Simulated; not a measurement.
# BN: interstitial Li, part 2 of 3

Aim: put interstitial Li into a supercell of BN (P6_3mc host), relax it, and see where its spin, its levels and any extra charge sit.

DFT PBE, scalar-relativistic, plane waves, PAW.

## (4) The neutral defect

Contents of input.yaml:

```yaml
crystal:
  lattice:
    - [-3.830909, 2.211777, -4.226855]
    - [3.830909, -2.211777, -4.226855]
    - [-3.830909, -6.63533, 4.226855]
  atoms:
    - { symbol: B, position: [0.66992416, 0.3339411451, -0.0018888721] }
    - { symbol: B, position: [0.15172271, 0.8306666642, -0.0121503323] }
    - { symbol: B, position: [0.834366228, 0.0037058914, 0.8315735182] }
    - { symbol: B, position: [0.3355895468, 0.5017378923, 0.8321963783] }
    - { symbol: B, position: [0.0019251052, 0.6684852785, 0.6649573529] }
    - { symbol: B, position: [0.5037307439, 0.170297969, 0.6685759424] }
    - { symbol: B, position: [0.1695740592, 0.3389247377, 0.5019792825] }
    - { symbol: B, position: [0.6701662694, 0.8363290153, 0.501352378] }
    - { symbol: B, position: [0.3306729525, 0.009588448, 0.3457147279] }
    - { symbol: B, position: [0.8386109644, 0.5026162411, 0.3354474404] }
    - { symbol: B, position: [0.5092178358, 0.652216373, 0.1667836802] }
    - { symbol: B, position: [0.0026205748, 0.1697496886, 0.1667780116] }
    - { symbol: B, position: [0.5898458748, 0.9167121301, -0.0058203936] }
    - { symbol: B, position: [0.0848858409, 0.417771989, -0.0009925765] }
    - { symbol: B, position: [0.7501241929, 0.583757933, 0.8320197027] }
    - { symbol: B, position: [0.2509012853, 0.0867588196, 0.8310206813] }
    - { symbol: B, position: [0.9192342754, 0.2537292449, 0.6674114148] }
    - { symbol: B, position: [0.4185909331, 0.753086929, 0.6661248821] }
    - { symbol: B, position: [0.0848946455, 0.9185185794, 0.5015306313] }
    - { symbol: B, position: [0.58666725, 0.4225160423, 0.5025318516] }
    - { symbol: B, position: [0.2526617245, 0.5855571971, 0.3345508657] }
    - { symbol: B, position: [0.7624500033, 0.0893246814, 0.3393778131] }
    - { symbol: B, position: [0.4165557255, 0.2585909415, 0.1667770297] }
    - { symbol: B, position: [0.9212322271, 0.7499744972, 0.1667767137] }
    - { symbol: "N", position: [0.8545718666, 0.5201678845, -0.0004124444] }
    - { symbol: "N", position: [0.3501298508, 0.0210213791, -0.0044456609], spin: 0.2 }
    - { symbol: "N", position: [0.020609541, 0.1882021936, 0.8329143183] }
    - { symbol: "N", position: [0.5206265727, 0.6869690066, 0.8321664019] }
    - { symbol: "N", position: [0.187090078, 0.8542252121, 0.6665415825] }
    - { symbol: "N", position: [0.6873238638, 0.3544570254, 0.667008072] }
    - { symbol: "N", position: [0.3544642701, 0.5220746564, 0.5006388146] }
    - { symbol: "N", position: [0.8552294595, 0.0215815344, 0.5013851637] }
    - { symbol: "N", position: [0.5213437022, 0.1922492039, 0.3379998086], spin: 0.2 }
    - { symbol: "N", position: [0.0217519848, 0.6873573665, 0.3339589194] }
    - { symbol: "N", position: [0.6931940052, 0.8501240778, 0.1667709567], spin: 0.2 }
    - { symbol: "N", position: [0.1874358268, 0.3550689626, 0.1667743883] }
    - { symbol: "N", position: [0.7716817318, 0.1036303983, -0.0008719517] }
    - { symbol: "N", position: [0.2708463575, 0.6030166555, -0.0007923193] }
    - { symbol: "N", position: [0.9322346961, 0.769271525, 0.8295090798] }
    - { symbol: "N", position: [0.4381318516, 0.2714742979, 0.8336832676] }
    - { symbol: "N", position: [0.1039848379, 0.4386507474, 0.6671031356] }
    - { symbol: "N", position: [0.6036571773, 0.9383232134, 0.6664463284] }
    - { symbol: "N", position: [0.2695043914, 0.1065344352, 0.5040429121] }
    - { symbol: "N", position: [0.7712268564, 0.604561542, 0.4998692702] }
    - { symbol: "N", position: [0.4384110825, 0.7705830937, 0.3343326677] }
    - { symbol: "N", position: [0.9393294518, 0.2712744528, 0.3344214807] }
    - { symbol: "N", position: [0.6064553824, 0.432817313, 0.1667741523] }
    - { symbol: "N", position: [0.1038549272, 0.9382117804, 0.1667717443] }
    - { symbol: Li, position: [0.4265749057, -0.0739225792, 0.1667806361], spin: 0.2 }
magnetization:
  spin_polarized: true
basis:
  ecutwfc: 420
  fft_grid_basis: typed
kpoints:
  mp_grid: { grid: [2, 2, 2] }
hamiltonian:
  xc: pbe
  pseudopotentials: { kind: paw }
scf:
  occupations: { method: gaussian, width: 0.05 }
output:
  forces: true
  stress: false
  eigenvalues: true
  bader: true
  write_density: true
  volumetric_format: npy
  populations: true
```

Launch:

```sh
$ dft run input.yaml --threads 4 --pin off --max-ram 10240MiB --backend cpu --events-out ev --progress --plain --runs-dir out
```

The log of the run, shortened:

```text
Warning: at least one further symmetry operation maps every atom of the structure, as the run holds it, onto an atom to within 2.82e-5 (fractional), and is not used: no operation is sought that the atoms, as the run holds them, miss by more than 2.00e-5, twice crystal.symmetry.tolerance [...]
Warning: RAYON_NUM_THREADS=4 ignored (pool sized by the plan → 4); use --threads N
[...]
Pseudopotentials: kind: paw
Pseudopotential: B, paw, valence charge 3, recommended cutoff 420 eV (normal), B.paw
Pseudopotential: N, paw, valence charge 5, recommended cutoff 420 eV (normal), N.paw
Pseudopotential: Li, paw, valence charge 3, recommended cutoff 420 eV (normal), Li.paw
Functional definition: PBE
[...]
WARN: the starting moments were not kept: the SCF closed with an absolute magnetisation of 2.1e-4 μB, where they sum to 0.8 μB in size (4 sites). That is at most 0.1 of that sum. Measured as dr2_m measures the in/out step, that magnetisation stands 9.1e-10 eV from none, at or under the [...]
    31      N     -2.1906     0.0003     0.0000
    32      N     -2.1601     0.0006     0.0000
    33      N     -2.1773     0.0003     0.0000
    34      N     -2.1597     0.0006     0.0000
    35      N     -2.1877     0.0003     0.0000
    36      N     -2.1905     0.0003     0.0000
    37      N     -2.1497     0.0002     0.0000
    38      N     -2.2079     0.0003     0.0000
    39      N     -2.1836     0.0003     0.0000
    40      N     -2.1833     0.0003     0.0000
    41      N     -2.1833     0.0003     0.0000
    42      N     -2.2080     0.0003     0.0000
    43      N     -2.1837     0.0003     0.0000
    44      N     -2.1499     0.0002     0.0000
    45      N     -2.1906     0.0003     0.0000
    46      N     -2.2140     0.0003     0.0000
    47      N     -2.1539     0.0001     0.0000
    48     Li      0.8161     0.0024     0.0000
  estimated error of the sums over rays = 5.3e-4 e
```

Run time: 4.3 min. Hardware: 4 threads of Arm Neoverse N1, shared host; peak memory 1.5 GiB.

Density of the defect cell less that of the perfect one in a lattice plane of the grid's cell (edges 6.12 and 6.12 Å, at 0.167 of the third edge), which holds B and N and Li.

Ten even steps from '0' (-0.18 e/Å³) to '9' (6.22 e/Å³):
```
000000001498200000000000
000000001597100000000000
000000000121000000000000
000000000000000000000000
000000000000000000000000
000000000000000000000000
000000000000000000000000
000000000000000000000000
000000000000000000000000
000000000000000000000000
000000000000000000000000
000000000000000000000000
000000000000000000000000
000000000000000000000000
000000000000000000000000
000000000000000000000000
000000000000000000000000
000000000000000000000000
000000000000000000000000
000000000122000000000000
```
Columns run along the first of these edges and rows up along the second, over one cell in 24 and 20 even steps from the bottom left corner. Atoms in the plane (fractional): B at (0.51, 0.65), B at (0.00, 0.17), B at (0.42, 0.26), B at (0.92, 0.75), N at (0.69, 0.85), N at (0.19, 0.36), N at (0.61, 0.43), N at (0.10, 0.94), Li at (0.43, 0.93).

## (5) Energy-resolved densities of the defect cell

input.yaml, as its differences from that of step 4:

```diff
@@ -31,3 +31,3 @@
     - { symbol: "N", position: [0.8545718666, 0.5201678845, -0.0004124444] }
-    - { symbol: "N", position: [0.3501298508, 0.0210213791, -0.0044456609], spin: 0.2 }
+    - { symbol: "N", position: [0.3501298508, 0.0210213791, -0.0044456609] }
     - { symbol: "N", position: [0.020609541, 0.1882021936, 0.8329143183] }
@@ -38,5 +38,5 @@
     - { symbol: "N", position: [0.8552294595, 0.0215815344, 0.5013851637] }
-    - { symbol: "N", position: [0.5213437022, 0.1922492039, 0.3379998086], spin: 0.2 }
+    - { symbol: "N", position: [0.5213437022, 0.1922492039, 0.3379998086] }
     - { symbol: "N", position: [0.0217519848, 0.6873573665, 0.3339589194] }
-    - { symbol: "N", position: [0.6931940052, 0.8501240778, 0.1667709567], spin: 0.2 }
+    - { symbol: "N", position: [0.6931940052, 0.8501240778, 0.1667709567] }
     - { symbol: "N", position: [0.1874358268, 0.3550689626, 0.1667743883] }
@@ -54,3 +54,3 @@
     - { symbol: "N", position: [0.1038549272, 0.9382117804, 0.1667717443] }
-    - { symbol: Li, position: [0.4265749057, -0.0739225792, 0.1667806361], spin: 0.2 }
+    - { symbol: Li, position: [0.4265749057, -0.0739225792, 0.1667806361] }
 magnetization:
@@ -67,2 +67,3 @@
   occupations: { method: gaussian, width: 0.05 }
+  n_extra_bands: 18
 output:
@@ -71,5 +72,20 @@
   eigenvalues: true
-  bader: true
-  write_density: true
+  bader: false
+  write_density: false
   volumetric_format: npy
   populations: true
+  band_densities:
+    - { e_range: [-0.25, 0.25] }
+    - { e_range: [-1.2, 0.0] }
+    - { e_range: [0.0, 1.2] }
+  dos:
+    e_range: [-30, 8]
+    de: 0.02
+    method: { smearing: { sigma: 0.03, scheme: gaussian } }
+    projected: { site_lists: { B: [B], Li: [Li], "N": ["N"] } }
+checkpoint:
+  read: start.run
+  write: ck
+  compress: false
+  write_wavefunctions: false
+  write_every: 100000
```

Launch:

```sh
$ dft run input.yaml --threads 4 --pin off --max-ram 10240MiB --backend cpu --events-out ev --progress --plain --runs-dir out
```

The log of the run, shortened:

```text
Warning: at least one further symmetry operation maps every atom of the structure, as the run holds it, onto an atom to within 2.82e-5 (fractional), and is not used: no operation is sought that the atoms, as the run holds them, miss by more than 2.00e-5, twice crystal.symmetry.tolerance [...]
Warning: checkpoint.read: spin seed differs: saved 65aa208bcf4a…, current 4e2197ed297b…; the loaded state replaces the seed-built initial guess (but the starting_ns of a DFT+U solve that opens without the state's occupation matrices), so the run may converge into the producing seed's [...]
Warning: RAYON_NUM_THREADS=4 ignored (pool sized by the plan → 4); use --threads N
[...]
    37      N      5.3149     0.0000
    38      N      5.2802     0.0000
    39      N      5.2865     0.0000
    40      N      5.2870     0.0000
    41      N      5.2870     0.0000
    42      N      5.2801     0.0000
    43      N      5.2865     0.0000
    44      N      5.3149     0.0000
    45      N      5.2837     0.0000
    46      N      5.2776     0.0000
    47      N      5.3140     0.0000
    48     Li      2.1351     0.0000
  spilling = 0.004598 (of n_electrons = 195.000000)
--- Band densities, each state counted as filled ---
  window                                       electrons  max residual (eV)  cut levels
  e_range: [-0.25, 0.25]             0.750000 + 0.750000             2.6e-4           0
  e_range: [-1.2, 0]                 0.625000 + 0.625000             4.8e-6           0
  e_range: [0, 1.2]                  6.750000 + 6.750000             2.6e-4           0
```

Wall time 58 s (4 threads of Arm Neoverse N1, shared host); peak memory 1.3 GiB.

A state near the Fermi level.

The state is spread through the supercell, as for a shallow or band-like state: about 50 % lies on the atoms within 3.2 Å of the site, which are 45 % of all atoms. Its character is B 2p (65 %), N 2p (20 %) and N 2s (15 %). The perfect supercell's gap is 5.2 eV at this level.

(Continued in part 3 of 3.)
